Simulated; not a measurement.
**CdTe: stress in a strained cell**

CdTe is deformed so: equal xx and yy strain of -3 %. What stress and forces result, by LAPW, PAW and all-electron datasets made for the crystal?

Method: DFT PBE, scalar-relativistic.

### 1 The structure to begin with

It takes space group P3_121 (No. 152, trigonal). The conventional cell has a = 4.625 Å, b = 4.625 Å, c = 10.500 Å, α = 90.00°, β = 90.00°, γ = 120.00°. Cd (site symmetry 2) has 4 Te at 2.89 to 2.91 Å as nearest neighbours. Te (site symmetry 2) is surrounded by 4 Cd at 2.89 to 2.91 Å.

Structure file:

```cif
data_structure
_symmetry_space_group_name_H-M 'P 1'
_symmetry_Int_Tables_number 1
_cell_length_a 4.6247
_cell_length_b 4.6247
_cell_length_c 10.5000
_cell_angle_alpha 90.000
_cell_angle_beta 90.000
_cell_angle_gamma 120.000
_cell_volume 194.48
loop_
_atom_site_label
_atom_site_type_symbol
_atom_site_fract_x
_atom_site_fract_y
_atom_site_fract_z
_atom_site_occupancy
Cd1 Cd 0.00000 0.49363 0.66667 1
Cd2 Cd 0.50637 0.50637 0.00000 1
Cd3 Cd 0.49363 0.00000 0.33333 1
Te1 Te 0.00000 0.49712 0.16667 1
Te2 Te 0.50288 0.50288 0.50000 1
Te3 Te 0.49712 0.00000 0.83333 1
```

Atoms are numbered in the order of the input: Cd1, Cd2, Cd3, Te4, Te5, Te6.

### 2 The deformed structure

Space group P3_121 before, P3_121 after.

### 3 All-electron LAPW

File input.yaml:

```yaml
crystal:
  lattice:
    - [4.4859283918, 0.0, 0.0]
    - [-2.2429641959, 3.8849279468, 0.0]
    - [0.0, 0.0, 10.499976]
  atoms:
    - { symbol: Cd, position: [0.0, 0.493627, 0.6666666667] }
    - { symbol: Cd, position: [0.506373, 0.506373, 0.0] }
    - { symbol: Cd, position: [0.493627, 0.0, 0.3333333333] }
    - { symbol: Te, position: [0.0, 0.497123, 0.1666666667] }
    - { symbol: Te, position: [0.502877, 0.502877, 0.5] }
    - { symbol: Te, position: [0.497123, 0.0, 0.8333333333] }
kpoints:
  mp_grid: { grid: [9, 9, 4] }
  band_path:
    path:
      - [0.0, 0.0, 0.0]
      - [0.5, 0.0, 0.0]
      - [0.3333333333, 0.3333333333, 0.0]
      - [0.0, 0.0, 0.0]
      - [0.0, 0.0, 0.5]
      - [0.5, 0.0, 0.5]
      - [0.3333333333, 0.3333333333, 0.5]
      - [0.0, 0.0, 0.5]
      - [0.5, 0.0, 0.5]
    npoints: 5
scf:
  occupations: { method: fermi_dirac, width: 0.03 }
hamiltonian:
  xc: pbe
  pseudopotentials: { kind: all_electron, lapw: { basis_error: 0.0005 } }
output:
  forces: true
  stress: true
  eigenvalues: true
```

Launch:

```bash
> dft run input.yaml --threads 2 --pin off --max-ram 6144MiB --backend cpu --events-out ev --progress --plain --runs-dir out
```

The program printed, shortened:

```text
LAPW: plane waves up to 8.337 Å⁻¹, error target 5.0e-4 eV per atom; small_component_spin mean_spin; Cd in spheres of 1.430 Å, 20 of its electrons in bands, Dirac shells []; Te in spheres of 1.409 Å, 24 of its electrons in bands, Dirac shells []
[...]
Pseudopotentials: kind: all_electron
Pseudopotential: Cd, LAPW, valence charge 20, Koelling and Harmon's equation, gaussian nucleus
Pseudopotential: Te, LAPW, valence charge 24, Koelling and Harmon's equation, gaussian nucleus
Functional definition: PBE
[...]
Crystal: 6 atoms, lattice volume = 182.988 Å³
Basis set: ecut = 264.7925372665708 eV, 1749 PW (Γ), exchange–correlation at level 2
Bands: 80, of which v1, the nominal top of the filled ones, is band 66 counted from 1 (65 counted from 0)
Symmetry: 6 space group operations
Space group: P3121 (ITA 152), of the structure as read, at distance tolerance 5.7e-5 Å
k-points: 43 of 324 (time reversal used)
[...]
SCF iter   1: F=—  HF=-1011362.254620 eV  |F-HF|=—  |Δ(HF+E_count)|=         —  Δρ=2.15e-2  dr2=1.90e0  ethr=1.44e-3  ⟨swp⟩=2.1  Hψ=21868  notcnv=0
[...]
the basis was enlarged: its passes take 513.7 KiB over the memory plan, 2 of 2 planned eigensolver slots
[...]
SCF iter   9: F=-1011361.484781 eV  HF=-1011361.484781 eV  |F-HF|=8.73e-9  |Δ(HF+E_count)|=   3.09e-7  Δρ=2.50e-6  dr2=1.95e-8  ethr=2.02e-10  ⟨swp⟩=3.0  Hψ=10413  notcnv=0
[...]
NSCF: frozen V_eff on 41 k-points
SCF converged after 9 iterations
Free energy (F): -1011361.484781 eV
[...]
E sigma→0 (E₀):  -1011361.484731 eV
Entropy (-TS):   -0.000101 eV (-0.017 meV/atom)
Fermi energy:    10.787608 eV
[...]
--- Forces (eV/Å), atoms counted from 1 ---
  atom   1  Cd    -0.00027953     0.00048416    -0.00000000
  atom   2  Cd    -0.00027953    -0.00048416     0.00000000
  atom   3  Cd     0.00055907     0.00000000     0.00000000
  atom   4  Te     0.00480766    -0.00832711     0.00000000
  atom   5  Te     0.00480766     0.00832711     0.00000000
  atom   6  Te    -0.00961531     0.00000000     0.00000000
[...]
--- Stress (GPa, compression-positive) ---
        2.613861       0.000000       0.000000
       -0.000000       2.613861      -0.000000
        0.000000      -0.000000       2.021591
  P = ⅓ Tr σ = 2.4164 GPa (24.164 kbar)
--- Band table (eV; the first three rows and the last of 43) ---
[...]
```

Wall time 2.3 min (2 threads of Intel Xeon Platinum 8488C (Sapphire Rapids), shared host); peak memory 1.2 GiB.

Result: pressure 2.42 GPa; gap 0.15 eV, indirect from A to Γ; largest force 0.010 eV/Å.

### 4 PAW with frozen cores

File input.yaml:

```yaml
crystal:
  lattice:
    - [4.4859283918, 0.0, 0.0]
    - [-2.2429641959, 3.8849279468, 0.0]
    - [0.0, 0.0, 10.499976]
  atoms:
    - { symbol: Cd, position: [0.0, 0.493627, 0.6666666667] }
    - { symbol: Cd, position: [0.506373, 0.506373, 0.0] }
    - { symbol: Cd, position: [0.493627, 0.0, 0.3333333333] }
    - { symbol: Te, position: [0.0, 0.497123, 0.1666666667] }
    - { symbol: Te, position: [0.502877, 0.502877, 0.5] }
    - { symbol: Te, position: [0.497123, 0.0, 0.8333333333] }
kpoints:
  mp_grid: { grid: [9, 9, 4] }
scf:
  occupations: { method: fermi_dirac, width: 0.03 }
hamiltonian:
  xc: pbe
  pseudopotentials: { kind: paw }
output:
  forces: true
  stress: true
  eigenvalues: true
  efg: { contact_densities: true }
  write_density: true
  write_potential: true
  elf: true
  volumetric_format: npy
```

Launch:

```bash
> dft run input.yaml --threads 2 --pin off --max-ram 6144MiB --backend cpu --events-out ev --progress --plain --runs-dir out
```

The program printed:

```text
Cd, Te: output.efg is read without spin–orbit coupling, which moves field gradients at and beside such atoms by some per cent and up to a factor of two; PAW files take it under magnetization.noncollinear and magnetization.spin_orbit
Engine: dft
Pseudopotentials: kind: paw
Pseudopotential: Cd, paw, valence charge 20, recommended cutoff 420 eV (normal)
Pseudopotential: Te, paw, valence charge 16, recommended cutoff 420 eV (normal)
[... 1 set-up line as earlier in the session ...]
  parameter kappa = 0.804
  parameter beta = 0.06672455060314922
  exchange = pbe_x(kappa = kappa, mu = beta*pi^2/3)
  correlation = pbe_c(beta = beta)
Crystal: 6 atoms, lattice volume = 182.988 Å³
Basis set: ecut = 420 eV, 3617 PW (Γ), exchange–correlation on 60×60×144 points (8 copies of the dense FFT grid, shifted against one another)
Bands: 65, of which v1, the nominal top of the filled ones, is band 54 counted from 1 (53 counted from 0)
[... 2 set-up lines as earlier in the session ...]
k-points: 43 of 324 (time reversal used)
Non-local potential: Cd, projectors of the file, l = 0: 3, l = 1: 2, l = 2: 2, l = 3: 1
Non-local potential: Te, projectors of the file, l = 0: 2, l = 1: 2, l = 2: 2, l = 3: 2
PAW form: soft (Blöchl's): semilocal exchange-correlation on the pseudo side does not see the compensation charge
PAW one-centre angular grid: Cd, 590 points (default); XC on 64 Gauss nodes
PAW one-centre angular grid: Te, 590 points (default); XC on 64 Gauss nodes
Initial density: superposition of atomic densities (neutral atoms: chi_scale 0, normalization atom), corrected by the library's trained network
Initial wavefunctions: pseudopotential atomic-orbital guess
Functional: x = pbe(κ = 0.804, μ = 0.2195149727645171), c = pbe(β = 0.06672455060314922)
SCF iter   1: F=—  HF=-45705.293088 eV  |F-HF|=—  |Δ(HF+E_count)|=         —  Δρ=1.16e-3  dr2=4.57e-3  ethr=1.77e-3  ⟨swp⟩=7.4  Hψ=10863  notcnv=0  defer=28
preconditioner: auto → Resta (q_TF=auto, 2.499 Å⁻¹)  ε∞=4.2  [insulator: Δε(μ)=0.136 eV  Ē_g=11.191 eV  σ=0.030 eV  W_gap=0.81  n_scr=50 (ndim 8)  ℏωp=20.2 eV  f_vac=0.024  D(μ)=0.04/eV (n_scr^D=0)  ε∞_Penn≈4.2]
SCF iter   2: F=—  HF=-45705.293268 eV  |F-HF|=—  |Δ(HF+E_count)|=   1.81e-4  Δρ=7.48e-4  dr2=1.65e-3  ethr=4.23e-6  ⟨swp⟩=2.9  Hψ=5292  notcnv=0  defer=175
SCF iter   3: F=—  HF=-45705.293321 eV  |F-HF|=—  |Δ(HF+E_count)|=   5.27e-5  Δρ=3.40e-4  dr2=1.46e-4  ethr=1.53e-6  ⟨swp⟩=2.0  Hψ=3756  notcnv=0  defer=175
SCF iter   4: F=—  HF=-45705.293295 eV  |F-HF|=—  |Δ(HF+E_count)|=   2.61e-5  Δρ=9.82e-5  dr2=1.72e-5  ethr=1.35e-7  ⟨swp⟩=2.1  Hψ=4444  notcnv=0  defer=175
SCF iter   5: F=—  HF=-45705.293304 eV  |F-HF|=—  |Δ(HF+E_count)|=   9.45e-6  Δρ=2.89e-5  dr2=2.25e-6  ethr=1.59e-8  ⟨swp⟩=2.0  Hψ=3789  notcnv=0  defer=175
SCF iter   6: F=—  HF=-45705.293306 eV  |F-HF|=—  |Δ(HF+E_count)|=   1.44e-6  Δρ=7.04e-6  dr2=1.11e-7  ethr=2.08e-9  ⟨swp⟩=2.0  Hψ=3760  notcnv=0  defer=175
SCF iter   7: F=-45705.293306 eV  HF=-45705.293306 eV  |F-HF|=3.80e-9  |Δ(HF+E_count)|=   6.35e-8  Δρ=3.46e-6  dr2=2.52e-8  ethr=9.26e-11  ⟨swp⟩=14.7  Hψ=19814  notcnv=0
SCF 1 converged in 7 iterations: F = -45705.293306 eV  dr2 = 2.52e-8
SCF converged after 7 iterations
Free energy (F): -45705.293306 eV
Harris-Foulkes:  -45705.293306 eV  (|F-HF|=3.80e-9)
Internal energy: -45705.293206 eV  (E = F + TS)
E sigma→0 (E₀):  -45705.293256 eV
Entropy (-TS):   -0.000099 eV (-0.017 meV/atom)
Fermi energy:    9.266784 eV
--- Per-component energies (eV) ---
  E_band       = -2216.732439
  E_kinetic    = 2057.027978
  E_local      = -14796.943703  (includes V_loc(G=0)·N_el)
  E_nonlocal   = -830.224909
  E_hartree    = 7546.528915
  E_xc         = -903.235692
  E_vxc        = -977.588246  (∫ρ·V_xc dr)
  E_paw        = -26237.793449  (= ΣΔE_a)
  E_vpaw       = -2762.069376  (= ΣTr[D̂ρ^β])
  E_aug_tail   = -0.000489  (compensation charges beyond the density's cutoff)
  E_ewald      = -12540.651857
  E_smearing   = -0.000099  (= −TS)
  E_closure    = 0.000000  (closes the sum)
  Σ components = -45705.293306   (vs F -45705.293306, Δ=0.00e0)
--- Forces (eV/Å), atoms counted from 1 ---
  atom   1  Cd    -0.00029486     0.00051072     0.00000000
  atom   2  Cd    -0.00029486    -0.00051072    -0.00000000
  atom   3  Cd     0.00058973     0.00000000    -0.00000000
  atom   4  Te     0.00475695    -0.00823929    -0.00000000
  atom   5  Te     0.00475695     0.00823929     0.00000000
  atom   6  Te    -0.00951391    -0.00000000     0.00000000
  max |Σ_I F_I| component: 1.73e-17 eV/Å
--- Stress (GPa, compression-positive) ---
        2.603196       0.000000       0.000000
        0.000000       2.603196       0.000000
        0.000000       0.000000       2.006918
  P = ⅓ Tr σ = 2.4044 GPa (24.044 kbar)
--- PAW observables at the nuclei: V_zz in 10²¹ V/m², potentials from the cell's mean, atoms counted from 1 ---
  atom   1  Cd V_zz =    +7.579514   η = 0.3522   by run symmetry: allowed
            electrostatic potential = -7705.893929 V   contact ρ = 1035922.892235 e/Å³
  atom   2  Cd V_zz =    +7.579514   η = 0.3522   by run symmetry: allowed
            electrostatic potential = -7705.893929 V   contact ρ = 1035922.892235 e/Å³
  atom   3  Cd V_zz =    +7.579514   η = 0.3522   by run symmetry: allowed
            electrostatic potential = -7705.893929 V   contact ρ = 1035922.892234 e/Å³
  atom   4  Te V_zz =   -14.224255   η = 0.3591   by run symmetry: allowed
            electrostatic potential = -8648.056241 V   contact ρ = 1468723.985245 e/Å³
  atom   5  Te V_zz =   -14.224255   η = 0.3591   by run symmetry: allowed
            electrostatic potential = -8648.056241 V   contact ρ = 1468723.985245 e/Å³
  atom   6  Te V_zz =   -14.224255   η = 0.3591   by run symmetry: allowed
            electrostatic potential = -8648.056241 V   contact ρ = 1468723.985254 e/Å³
--- Band table (eV; the first three rows and the last of 43) ---
  k-point 0: bands = ["-93.2767", "-93.2767", "-93.2767", "-54.3495", "-54.3495", "-54.3495", "-54.3380", "-54.3380", "-54.3380", "-54.3320", "-54.3320", "-54.3318", "-27.1558", "-27.1558", "-27.1545", "-27.1463", "-27.1462", "-27.1462", "-27.1088", "-27.1088", "-27.1085", "-27.0950", "-27.0942", "-27.0942", "-27.0842", "-27.0833", "-27.0833", "-2.4910", "-1.8501", "-1.8501", "0.5194", "0.5194", "0.6723", "0.6792", "0.6792", "0.7346", "0.7584", "0.7834", "0.7850", "0.7850", "0.8006", "0.8006", "0.8548", "0.9488", "0.9488", "4.9871", "4.9871", "7.3180", "8.5896", "8.5896", "8.6263", "8.6263", "8.7595", "8.9186", "9.3426", "11.7535", "11.7535", "13.4154", "13.4154", "14.0715", "14.0715", "15.1958", "15.4661", "15.6747", "15.6755"]
  k-point 1: bands = ["-93.2767", "-93.2767", "-93.2767", "-54.3495", "-54.3495", "-54.3495", "-54.3380", "-54.3380", "-54.3379", "-54.3321", "-54.3320", "-54.3318", "-27.1562", "-27.1554", "-27.1547", "-27.1463", "-27.1462", "-27.1461", "-27.1089", "-27.1087", "-27.1086", "-27.0949", "-27.0944", "-27.0940", "-27.0841", "-27.0836", "-27.0831", "-2.4405", "-2.0843", "-1.6617", "0.4720", "0.5871", "0.6617", "0.6743", "0.6890", "0.7135", "0.7612", "0.7748", "0.7770", "0.7807", "0.7909", "0.8282", "0.8604", "0.9043", "1.0118", "4.3539", "5.8790", "7.4190", "8.0133", "8.1360", "8.5837", "8.6306", "8.7384", "9.0267", "10.1607", "11.5089", "11.8305", "13.0709", "13.8612", "13.9761", "14.6275", "14.7549", "15.1936", "15.3520", "15.5097"]
  k-point 2: bands = ["-93.2767", "-93.2767", "-93.2767", "-54.3495", "-54.3495", "-54.3495", "-54.3380", "-54.3380", "-54.3379", "-54.3321", "-54.3319", "-54.3319", "-27.1563", "-27.1550", "-27.1550", "-27.1463", "-27.1463", "-27.1461", "-27.1089", "-27.1086", "-27.1086", "-27.0947", "-27.0947", "-27.0939", "-27.0839", "-27.0839", "-27.0830", "-2.2966", "-2.2966", "-1.5885", "0.4550", "0.6538", "0.6585", "0.6585", "0.6818", "0.6818", "0.7680", "0.7680", "0.7739", "0.7739", "0.7929", "0.8380", "0.8768", "0.8768", "1.0474", "4.1173", "6.9170", "6.9170", "7.7085", "7.7085", "8.5825", "8.6851", "8.6851", "9.1905", "10.9759", "10.9759", "11.8448", "12.9552", "14.0394", "14.1507", "14.6944", "14.6944", "15.2981", "15.2981", "15.4586"]
  k-point 42: bands = ["-93.2767", "-93.2767", "-93.2767", "-54.3496", "-54.3496", "-54.3495", "-54.3381", "-54.3380", "-54.3380", "-54.3320", "-54.3320", "-54.3319", "-27.1561", "-27.1561", "-27.1548", "-27.1457", "-27.1457", "-27.1456", "-27.1083", "-27.1082", "-27.1082", "-27.0949", "-27.0945", "-27.0945", "-27.0833", "-27.0830", "-27.0830", "-1.7316", "-1.7316", "-1.7023", "0.5207", "0.7028", "0.7028", "0.7273", "0.7281", "0.7281", "0.7535", "0.8110", "0.8110", "0.8339", "0.8339", "0.8459", "1.1250", "1.3283", "1.3283", "4.2644", "5.2495", "5.2495", "6.3371", "6.3371", "6.5201", "6.5201", "7.4797", "8.3841", "11.6109", "11.6109", "11.7262", "12.9362", "13.6036", "13.6036", "14.3999", "15.3997", "15.5622", "15.5622", "16.8190"]
```

Run time: 25 s. Hardware: 2 threads of Intel Xeon Platinum 8488C (Sapphire Rapids), shared host; peak memory 0.73 GiB.

Read from it: pressure 2.40 GPa; gap on the k mesh 0.15 eV; largest force 0.010 eV/Å; Vzz Cd1 7.58 (η = 0.35), Te4 -14.22 (η = 0.36) (10²¹ V/m²).

Density in a lattice plane of the grid's cell (edges 4.49 and 10.50 Å, at 0.494 of the third edge), which holds Cd and Te.

Values in e/Å³, 12 rows by 6 columns:
```
 0.03  0.06  0.31  1.27  0.31  0.06
 0.06  0.06  0.06  0.07  0.07  0.07
 1.32  0.31  0.06  0.03  0.06  0.31
24.70  2.70  0.13  0.09  0.13  2.69
 1.17  0.38  0.48  0.87  0.46  0.37
 0.07  0.18  1.89 15.73  1.76  0.18
 0.03  0.08  0.39  0.87  0.39  0.08
 0.09  0.07  0.07  0.09  0.07  0.07
 0.90  0.38  0.08  0.03  0.08  0.40
16.65  1.73  0.18  0.07  0.18  1.87
 0.97  0.47  0.38  1.27  0.39  0.48
 0.08  0.13  2.82 24.38  2.88  0.13
```
Columns run along the first of these edges and rows up along the second, over one cell in 6 and 12 even steps from the bottom left corner. Atoms in the plane (fractional): Cd at (1.00, 0.67), Cd at (0.51, 0.00), Te at (1.00, 0.17), Te at (0.50, 0.50).

ELF in the same plane.

Ten even steps from '0' (0.03) to '9' (0.89):
```
0012464210
0011121110
0011111110
1111000111
3211000112
7521000125
9622444226
4326656513
1156313651
0265001562
0155313551
0026656620
1101443101
6530000135
5563000465
0256202652
0156212650
3563121464
6641464146
3213696312
```
Columns run along the first of these edges and rows up along the second, over one cell in 10 and 20 even steps from the bottom left corner. Atoms in the plane (fractional): Cd at (1.00, 0.67), Cd at (0.51, 0.00), Te at (1.00, 0.17), Te at (0.50, 0.50).

Both are smooth fields of the valence electrons: close to the nuclei they are not physical.

Outside the cores ELF peaks at 0.73 beside Te, off the lines to its neighbours, 1.3 Å from Te.

[end of part 1 of 2]
